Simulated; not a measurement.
# Mn3Si: substituted relatives, part 2 of 2

Aim: put other elements on the sites of Mn3Si (Si → Sn), relax each crystal within the symmetry of the start, and see how size, gap and stability follow.

DFT PBEsol, scalar-relativistic, plane waves, PAW.

## (4) A loose first relaxation (Mn3Sn)

File input.yaml:

```yaml
crystal:
  lattice:
    - [0.0, 2.8810613843, 2.8810613843]
    - [2.8810613843, 0.0, 2.8810613843]
    - [2.8810613843, 2.8810613843, 0.0]
  atoms:
    - { symbol: Mn, position: [0.5, 0.5, 0.5], spin: 2.77 }
    - { symbol: Mn, position: [0.25, 0.25, 0.25], spin: -0.86 }
    - { symbol: Mn, position: [0.75, 0.75, 0.75], spin: -0.86 }
    - { symbol: Sn, position: [0.0, 0.0, 0.0] }
basis:
  ecutwfc: 420
kpoints:
  mp_grid: { grid: [6, 6, 6] }
hamiltonian:
  xc: pbesol
scf:
  occupations: { method: gaussian, width: 0.1 }
output:
  forces: true
  stress: true
  eigenvalues: true
  populations: true
magnetization:
  spin_polarized: true
relax:
  adjacent_minimum: "off"
  f_tol: 0.05
  max_steps: 60
  cell: { stress_tol: 0.5 }
```

The run is started by

```console
dft run input.yaml --threads 1 --pin off --max-ram 2560MiB --backend cpu --events-out ev --progress --plain --runs-dir out
```

What it wrote:

```text
Warning: RAYON_NUM_THREADS=1 ignored (pool sized by the plan → 1); use --threads N
Engine: dft, x86_64-unknown-linux-gnu
Pseudopotentials: kind: paw
Pseudopotential: Mn, paw, valence charge 15, recommended cutoff 420 eV (normal), Mn.paw
Pseudopotential: Sn, paw, valence charge 14, recommended cutoff 420 eV (normal), Sn.paw
Functional definition: PBEsol
  exchange = pbesol_x
  correlation = pbesol_c
Crystal: 4 atoms, lattice volume = 47.829 Å³
Basis set: ecut = 420 eV, 941 PW (Γ), exchange–correlation on 60×60×60 points (8 copies of the dense FFT grid, shifted against one another)
Bands: 39, of which v1, the nominal top of the filled ones, is band 30 counted from 1 (29 counted from 0)
Symmetry: 48 space group operations
Space group: Fm-3m (ITA 225), of the structure as read, at distance tolerance 3.6e-5 Å
Magnetic group: BNS 225.116 (UNI 1618), of the structure as read, at distance tolerance 3.6e-5 Å
k-points: 16 of 216
Non-local potential: Mn, projectors of the file, l = 0: 3, l = 1: 2, l = 2: 3, l = 3: 1
Non-local potential: Sn, projectors of the file, l = 0: 2, l = 1: 2, l = 2: 2, l = 3: 2
PAW form: soft (Blöchl's): semilocal exchange-correlation on the pseudo side does not see the compensation charge
PAW frozen core: Mn, regenerated for the run's functional, and the local potential with it (the file was generated under x = pbe(κ = 0.804, μ = 0.2195149727645171), c = pbe(β = 0.06672455060314922))
PAW frozen core: Sn, regenerated for the run's functional, and the local potential with it (the file was generated under x = pbe(κ = 0.804, μ = 0.2195149727645171), c = pbe(β = 0.06672455060314922))
PAW one-centre angular grid: Mn, 590 points (default); XC on 64 Gauss nodes
PAW one-centre angular grid: Sn, 590 points (default); XC on 64 Gauss nodes
Initial density: superposition of atomic densities (chi_scale 0.1, normalization cell)
Starting moments: Σ|m| = 4.49 μB on 3 of 4 sites
Initial wavefunctions: pseudopotential atomic-orbital guess
Functional: x = pbesol(κ = 0.804, μ = 0.12345679012345678), c = pbesol(β = 0.046)
SCF iter   1: F=—  HF=-17553.743077 eV  |F-HF|=—  |Δ(HF+E_count)|=         —  Δρ=6.18e-2 (↑5.54e-2 ↓6.18e-2)  dr2=4.09e0  dr2_m=1.66e-1  M=1.047 μB ∫|m|=4.140 μB  β_m=0.30  ethr=3.10e-3  ⟨swp⟩=5.3  Hψ=4071  notcnv=0  defer=1
Mixer restart at iter 1: flushing history
preconditioner: auto → Kerker (q_TF=auto, 2.825 Å⁻¹)  [metal: Δε(μ)=0.040 eV  Ē_g=11.730 eV  σ=0.100 eV  W_gap=0.22  n_scr=14 (ndim 8)  ℏωp=31.8 eV  f_vac=0.000  D(μ)=3.13/eV (n_scr^D=26)]
spin=Collinear: Kerker preconditioning applied to the charge; magnetization (m = ρ↑ − ρ↓) channel mixes plain (no charge-response kernel on spin).
SCF iter   2: F=—  HF=-17552.285090 eV  |F-HF|=—  |Δ(HF+E_count)|=    1.46e0  Δρ=2.82e-2 (↑2.16e-2 ↓2.82e-2)  dr2=7.07e-1  dr2_m=8.05e-2  M=1.034 μB ∫|m|=4.267 μB  β_m=0.37  ethr=3.10e-3  ⟨swp⟩=2.6  Hψ=2056  notcnv=0  defer=99
SCF iter   3: F=—  HF=-17553.741225 eV  |F-HF|=—  |Δ(HF+E_count)|=    1.46e0  Δρ=1.72e-2 (↑1.34e-2 ↓1.72e-2)  dr2=3.87e-1  dr2_m=3.04e-2  M=1.032 μB ∫|m|=4.324 μB  β_m=0.69  ethr=1.20e-3  ⟨swp⟩=2.6  Hψ=1844  notcnv=0  defer=99
SCF iter   4: F=—  HF=-17555.114559 eV  |F-HF|=—  |Δ(HF+E_count)|=    1.37e0  Δρ=1.20e-2 (↑1.03e-2 ↓1.20e-2)  dr2=2.73e-1  dr2_m=2.83e-3  M=1.032 μB ∫|m|=4.328 μB  β_m=0.81  ethr=6.56e-4  ⟨swp⟩=2.7  Hψ=1951  notcnv=0  defer=98
SCF iter   5: F=—  HF=-17555.230672 eV  |F-HF|=—  |Δ(HF+E_count)|=         —  Δρ=9.80e-3 (↑9.80e-3 ↓4.80e-3)  dr2=7.08e-2  dr2_m=4.25e-3  M=1.036 μB ∫|m|=4.362 μB  β_m=0.81  ethr=4.64e-4  ⟨swp⟩=2.8  Hψ=2193  notcnv=0  defer=98
Mixer restart at iter 5: flushing history
SCF iter   6: F=—  HF=-17555.234323 eV  |F-HF|=—  |Δ(HF+E_count)|=   3.65e-3  Δρ=9.27e-3 (↑9.27e-3 ↓4.47e-3)  dr2=6.52e-2  dr2_m=3.23e-3  M=1.032 μB ∫|m|=4.304 μB  β_m=0.61  ethr=1.20e-4  ⟨swp⟩=2.6  Hψ=2457  notcnv=0  defer=98
SCF iter   7: F=—  HF=-17555.220950 eV  |F-HF|=—  |Δ(HF+E_count)|=   1.34e-2  Δρ=8.98e-4 (↑8.98e-4 ↓7.78e-4)  dr2=1.21e-3  dr2_m=1.45e-5  M=1.033 μB ∫|m|=4.337 μB  β_m=0.81  ethr=1.11e-4  ⟨swp⟩=2.0  Hψ=2105  notcnv=0  defer=98
SCF iter   8: F=—  HF=-17555.220625 eV  |F-HF|=—  |Δ(HF+E_count)|=   3.25e-4  Δρ=6.62e-4 (↑5.09e-4 ↓6.62e-4)  dr2=3.51e-4  dr2_m=3.97e-5  M=1.033 μB ∫|m|=4.351 μB  β_m=0.68  ethr=2.05e-6  ⟨swp⟩=2.0  Hψ=2052  notcnv=0  defer=98
SCF iter   9: F=—  HF=-17555.220497 eV  |F-HF|=—  |Δ(HF+E_count)|=   1.28e-4  Δρ=1.40e-4 (↑1.03e-4 ↓1.40e-4)  dr2=1.53e-5  dr2_m=3.16e-6  M=1.033 μB ∫|m|=4.349 μB  β_m=0.84  ethr=5.96e-7  ⟨swp⟩=2.0  Hψ=1569  notcnv=0  defer=98
SCF iter  10: F=—  HF=-17555.220494 eV  |F-HF|=—  |Δ(HF+E_count)|=   2.65e-6  Δρ=7.86e-5 (↑3.17e-5 ↓7.86e-5)  dr2=5.97e-6  dr2_m=2.77e-7  M=1.033 μB ∫|m|=4.350 μB  β_m=0.88  ethr=2.59e-8  ⟨swp⟩=2.0  Hψ=1709  notcnv=0  defer=98
SCF iter  11: F=—  HF=-17555.220494 eV  |F-HF|=—  |Δ(HF+E_count)|=   3.02e-7  Δρ=1.32e-5 (↑1.09e-5 ↓1.32e-5)  dr2=1.41e-7  dr2_m=4.47e-8  M=1.033 μB ∫|m|=4.351 μB  β_m=0.94  ethr=1.01e-8  ⟨swp⟩=2.1  Hψ=1608  notcnv=0  defer=98
SCF iter  12: F=—  HF=-17555.220494 eV  |F-HF|=—  |Δ(HF+E_count)|=   5.01e-8  Δρ=1.03e-5 (↑1.03e-5 ↓3.79e-6)  dr2=7.20e-8  dr2_m=5.20e-9  M=1.033 μB ∫|m|=4.351 μB  β_m=0.97  ethr=2.39e-10  ⟨swp⟩=2.0  Hψ=1799  notcnv=0  defer=98
SCF iter  13: F=—  HF=-17555.220494 eV  |F-HF|=—  |Δ(HF+E_count)|=   8.59e-9  Δρ=3.95e-6 (↑3.95e-6 ↓1.51e-6)  dr2=1.37e-8  dr2_m=7.12e-10  M=1.033 μB ∫|m|=4.351 μB  β_m=0.98  ethr=1.22e-10  ⟨swp⟩=2.7  Hψ=1889  notcnv=0  defer=98
SCF iter  14: F=-17555.220494 eV  HF=-17555.220494 eV  |F-HF|=9.82e-11  |Δ(HF+E_count)|=  2.15e-10  Δρ=4.27e-7 (↑4.27e-7 ↓3.16e-7)  dr2=1.67e-10  dr2_m=7.44e-12  M=1.033 μB ∫|m|=4.351 μB  ethr=2.32e-11  ⟨swp⟩=7.7  Hψ=4623  notcnv=0
SCF 1 converged in 14 iterations: F = -17555.220494 eV  dr2 = 1.67e-10
relax step   1: F+E_penalty+E_count = -17555.22049375 eV  Δ(F+E_penalty+E_count) = +0.000e0 eV  max|allowed force component| = 8.674e-18 eV/Å  Δτ_max = 0.0000 Å  P = +20.681 GPa  Ω = 47.829 Å³  (14 SCF iters, dr2 threshold 1.00e-7 eV, accepted)
[... 19 lines left out ...]
relax step   2: F+E_penalty+E_count = -17555.47918563 eV  Δ(F+E_penalty+E_count) = -2.587e-1 eV  max|allowed force component| = 7.083e-18 eV/Å  Δτ_max = 0.0000 Å  P = +2.762 GPa  Ω = 51.617 Å³  energy of the carried Pulay correction = -2.984e-3 eV  (10 SCF iters, dr2 threshold 4.00e-7 eV, accepted)
[... 14 lines left out ...]
relax step   3: F+E_penalty+E_count = -17555.48503965 eV  Δ(F+E_penalty+E_count) = -5.854e-3 eV  max|allowed force component| = 7.228e-18 eV/Å  Δτ_max = 0.0000 Å  P = +0.449 GPa  Ω = 52.254 Å³  energy of the carried Pulay correction = -3.464e-3 eV  (9 SCF iters, dr2 threshold 4.00e-7 eV, accepted)
[... 15 lines left out ...]
relax step   4: F+E_penalty+E_count = -17555.48886797 eV  Δ(F+E_penalty+E_count) = -3.828e-3 eV  max|allowed force component| = 8.674e-18 eV/Å  Δτ_max = 0.0000 Å  P = +0.485 GPa  Ω = 52.254 Å³  stress off target by 4.85e-1 GPa  SCF on the basis re-selected at this cell (its energy is not comparable with the rows above)  (10 SCF iters)
basis re-selected at this cell: Δ(F+E_penalty+E_count) = -3.828e-3 eV, ΔP = +0.036 GPa vs the last step (what re-selecting the basis moved, of the pressure what is left beyond the Pulay correction that the steps carried, after the strain that the cell walked since its last selection, with what the two solves' SCF thresholds leave and, on support functions, any second-order correction that the steps lacked; it is no measure of the basis error at this ecutwfc). This SCF's stress stands 4.85e-1 GPa from its target on what of the cell is left free (relax.cell.stress_tol is 5.00e-1 GPa) and its largest allowed force component is 8.67e-18 eV/Å (relax.f_tol is 5.00e-2 eV/Å): within both
SCF converged after 10 iterations
Magnetization: 1.0261 μB (30.0130 up, 28.9870 down)
Absolute magnetization: 5.0592 μB (∫|ρ↑−ρ↓|, with the PAW one-centre terms)
Spin contamination: 1.6562 ħ² per cell (⟨S²⟩ above its minimum at these occupations)
Per-site moments (μB) at R_I (Å): [(2.8469628519469268, 1.0600323134430953), (-0.9541764152817215, 1.0600323134430953), (-0.9541764152817213, 1.0600323134430953), (0.024568871524733867, 1.0600323134430953)]
Free energy (F): -17555.488868 eV
Harris-Foulkes:  -17555.488868 eV  (|F-HF|=8.00e-11)
Internal energy: -17555.471097 eV  (E = F + TS)
E sigma→0 (E₀):  -17555.479982 eV
Entropy (-TS):   -0.017771 eV (-4.443 meV/atom)
Fermi energy:    18.538008 eV
--- Per-component energies (eV) ---
  E_band       = -520.474131
  E_kinetic    = 1117.608220
  E_local      = -5620.726191  (includes V_loc(G=0)·N_el)
  E_nonlocal   = 698.858189
  E_hartree    = 2539.439541
  E_xc         = -722.833749
  E_vxc        = -539.218513  (∫ρ·V_xc dr)
  E_paw        = -7880.833664  (= ΣΔE_a)
  E_vpaw       = -1255.874699  (= ΣTr[D̂ρ^β])
  E_aug_tail   = -0.000030  (compensation charges beyond the density's cutoff)
  E_ewald      = -7687.777205
  E_core_change = 0.793791  (= ΣΔE_core)
  E_smearing   = -0.017771  (= −TS)
  E_closure    = -0.000000  (closes the sum)
  Σ components = -17555.488868   (vs F -17555.488868, Δ=0.00e0)
--- Forces (eV/Å), atoms counted from 1 ---
  atom   1  Mn     0.00000000    -0.00000000    -0.00000000
  atom   2  Mn    -0.00000000     0.00000000     0.00000000
  atom   3  Mn     0.00000000    -0.00000000    -0.00000000
  atom   4  Sn    -0.00000000     0.00000000    -0.00000000
  max |Σ_I F_I| component: 2.31e-18 eV/Å
--- Stress (GPa, compression-positive) ---
        0.485162       0.000000      -0.000000
        0.000000       0.485162       0.000000
       -0.000000       0.000000       0.485162
  P = ⅓ Tr σ = 0.4852 GPa (4.852 kbar)
--- Band table (eV; the first three rows and the last of 32) ---
  k-point 0 ↑: bands = ["-61.9139", "-59.6530", "-59.6371", "-30.7886", "-30.7886", "-30.7886", "-28.6038", "-28.6038", "-28.6038", "-28.5383", "-28.5383", "-28.5383", "-2.5539", "-2.5539", "-2.5539", "-2.5011", "-2.5011", "7.3484", "15.0304", "15.0304", "15.1980", "15.1980", "15.1980", "15.8578", "15.8578", "15.8578", "18.1760", "18.1760", "19.3497", "19.3497", "19.3497", "19.5979", "19.5979", "22.1849", "23.6866", "23.6866", "23.6866", "24.4580", "24.4580"]
[... 3 lines left out ...]
--- Relaxed structure (3 steps of the walk, 3 accepted, 1 SCFs on fresh bases) ---
  F+E_penalty+E_count = -17555.48886797 eV   max|allowed force component| = 8.674e-18 eV/Å   (the final SCF, on the basis selected at the relaxed cell)
  cell:  # Å, volume = 52.2545 Å³
    - [3.4393761222045233e-34, 2.9673209285627777, 2.9673209285627777]
    - [2.9673209285627777, -3.757836874260498e-34, 2.9673209285627777]
    - [2.9673209285627777, 2.9673209285627777, -1.7196880611022615e-34]
  atoms:
    - { symbol: Mn, position: [0.5, 0.5, 0.5] }
    - { symbol: Mn, position: [0.25, 0.25, 0.25] }
    - { symbol: Mn, position: [0.75, 0.75, 0.75] }
    - { symbol: Sn, position: [-2.866510355970304e-34, 7.441633280823628e-34, -4.7162934835928547e-35] }
--- Löwdin populations: 4 sites ---
  site symbol       q [e]    m [muB]
     0     Mn     14.4761     3.0400
     1     Mn     14.7431    -1.0357
     2     Mn     14.7431    -1.0357
     3     Sn     14.5002     0.0560
  spilling = 0.009110 (of n_electrons = 59.000000)
```

Wall time 13 s (1 thread of Intel Xeon 6975P-C (Granite Rapids), shared host); peak memory 0.44 GiB.

The steps of the relaxation:

```
step  E - E(step 1) (eV/cell)  largest force component (eV/Å)  pressure (GPa)  volume (Å³)
   1                   0.0000                          0.0000           20.68        47.83
   2                  -0.2587                          0.0000            2.76        51.62
   3                  -0.2645                          0.0000            0.45        52.25
   4                  -0.2684                          0.0000            0.49        52.25
```

Step 1 is the start. Step 4 repeats the geometry before it on a plane-wave basis chosen anew for that cell, so its energy need not be comparable with the rows above.

Lengths and angles in the start's conventional setting:

|  | before | after | change |
| --- | --- | --- | --- |
| a (Å) | 5.762 | 5.935 | +3.0 % |
| b (Å) | 5.762 | 5.935 | +3.0 % |
| c (Å) | 5.762 | 5.935 | +3.0 % |
| volume (Å³/atom) | 11.96 | 13.06 | +9.3 % |
| shortest distance (Å) | 2.495 | 2.570 | +3.0 % |
| space group (0.01 Å) | Fm-3m | Fm-3m | same |

The run keeps the 48 symmetry operations of the start, so it could not have lowered the symmetry.

Site by site:

```
atom  moment in the atom's sphere (μB)  Löwdin electrons
 Mn1                              2.85             14.48
 Mn2                             -0.95             14.74
 Mn3                             -0.95             14.74
 Sn4                              0.02             14.50
```

The Löwdin counts miss 0.54 of the 59 electrons, which the atomic orbitals do not span, so they are no charges.

## (5) Relaxing cell and atoms (Mn3Sn)

File input.yaml:

```yaml
crystal:
  lattice:
    - [0.0, 2.9673209286, 2.9673209286]
    - [2.9673209286, 0.0, 2.9673209286]
    - [2.9673209286, 2.9673209286, 0.0]
  atoms:
    - { symbol: Mn, position: [0.5, 0.5, 0.5], spin: 3.13 }
    - { symbol: Mn, position: [0.25, 0.25, 0.25], spin: -1.05 }
    - { symbol: Mn, position: [0.75, 0.75, 0.75], spin: -1.05 }
    - { symbol: Sn, position: [0.0, 0.0, 0.0] }
basis:
  ecutwfc: 420
kpoints:
  mp_grid: { grid: [12, 12, 12] }
hamiltonian:
  xc: pbesol
scf:
  occupations: { method: gaussian, width: 0.1 }
output:
  forces: true
  stress: true
  eigenvalues: true
  populations: true
magnetization:
  spin_polarized: true
relax:
  adjacent_minimum: "off"
  f_tol: 0.01
  max_steps: 60
  cell: { stress_tol: 0.1 }
```

The run is started by

```console
dft run input.yaml --threads 1 --pin off --max-ram 2560MiB --backend cpu --events-out ev --progress --plain --runs-dir out
```

What it wrote, shortened:

```text
Warning: RAYON_NUM_THREADS=1 ignored (pool sized by the plan → 1); use --threads N
[...]
[... 4 set-up lines as earlier in the session ...]
[...]
Crystal: 4 atoms, lattice volume = 52.254 Å³
Basis set: ecut = 420 eV, 965 PW (Γ), exchange–correlation on 60×60×60 points (8 copies of the dense FFT grid, shifted against one another)
Bands: 39, of which v1, the nominal top of the filled ones, is band 30 counted from 1 (29 counted from 0)
[... 1 set-up line as earlier in the session ...]
Space group: Fm-3m (ITA 225), of the structure as read, at distance tolerance 3.7e-5 Å
Magnetic group: BNS 225.116 (UNI 1618), of the structure as read, at distance tolerance 3.7e-5 Å
k-points: 72 of 1728
[...]
Starting moments: Σ|m| = 5.23 μB on 3 of 4 sites
[...]
  F+E_penalty+E_count = -17555.49035406 eV   max|allowed force component| = 1.348e-17 eV/Å   (the final SCF, on the basis selected at the relaxed cell)
  cell:  # Å, volume = 52.4279 Å³
    - [1.194227820209904e-35, 2.9705999689802423, 2.9705999689802423]
    - [2.9705999689802423, -2.3088404524058144e-35, 2.9705999689802423]
    - [2.9705999689802423, 2.9705999689802423, -1.5923037602798722e-35]
  atoms:
    - { symbol: Mn, position: [0.49999999999999994, 0.49999999999999994, 0.49999999999999994] }
    - { symbol: Mn, position: [0.24999999999999997, 0.24999999999999997, 0.24999999999999997] }
    - { symbol: Mn, position: [0.7499999999999999, 0.7499999999999999, 0.7499999999999999] }
    - { symbol: Sn, position: [1.7747371512553175e-35, -6.92992601918743e-36, -2.1465868400897652e-35] }
--- Löwdin populations: 4 sites ---
  site symbol       q [e]    m [muB]
     0     Mn     14.4750     3.0605
     1     Mn     14.7416    -1.0542
     2     Mn     14.7416    -1.0542
     3     Sn     14.5032     0.0568
  spilling = 0.009131 (of n_electrons = 59.000000)
```

It took 38 s on 1 thread of Intel Xeon 6975P-C (Granite Rapids), shared host; peak memory 0.57 GiB.

The steps of the relaxation:

```csv
step,energy from step 1 (eV/cell),largest force component (eV/Å),pressure (GPa),volume (Å³)
1,0.0000,0.0000,0.61,52.25
2,-0.0002,0.0000,0.02,52.43
3,-0.0003,0.0000,0.02,52.43
```

Step 1 is the start. Step 3 repeats the geometry before it on a plane-wave basis chosen anew for that cell, so its energy need not be comparable with the rows above.

Lengths and angles in the start's conventional setting:

|  | before | after | change |
| --- | --- | --- | --- |
| a (Å) | 5.935 | 5.941 | +0.1 % |
| b (Å) | 5.935 | 5.941 | +0.1 % |
| c (Å) | 5.935 | 5.941 | +0.1 % |
| volume (Å³/atom) | 13.06 | 13.11 | +0.3 % |
| shortest distance (Å) | 2.570 | 2.573 | +0.1 % |
| space group (0.01 Å) | Fm-3m | Fm-3m | same |

The run keeps the 48 symmetry operations of the start, so it could not have lowered the symmetry.

By site:

```
atom  moment in the atom's sphere (μB)  Löwdin electrons
 Mn1                              2.87             14.47
 Mn2                             -0.97             14.74
 Mn3                             -0.97             14.74
 Sn4                              0.02             14.50
```

The Löwdin counts miss 0.54 of the 59 electrons, which the atomic orbitals do not span, so they are no charges.

## (6) Side by side

Lengths are those of the vectors of the cell that was run:

```
   swap  formula  volume (Å³/atom)  a (Å)  b (Å)  c (Å)  gap (eV)  space group  ΔH_f (eV/atom)  moment (μB/cell)
   none    Mn3Si             10.77  3.935  3.935  3.935     metal  Fm-3m (225)          -0.322              1.08
Si → Sn    Mn3Sn             13.11  4.201  4.201  4.201     metal  Fm-3m (225)           0.194              1.01
```

Lengths are those of the computed cell. ΔH_f is taken against the elements in their standard states, computed with the same functional; temperature and zero-point motion are left out.

## (7) Outcome

This closing draws on all 2 parts.

| quantity | value |
| --- | --- |
| Si → Sn (Mn3Sn) | 13.11 Å³/atom, gap none (metal), ΔH_f +0.19 eV/atom |

**Reading.** The volume per atom moves by +21.7 % with Si → Sn. Both are metals at this level. Mn3Si has the lowest formation energy in this structure (-0.32 eV/atom). Mn3Sn lies above the elements, so it would not form from them in this structure. A negative value alone does not show stability: other structures and competing compounds were not computed. 
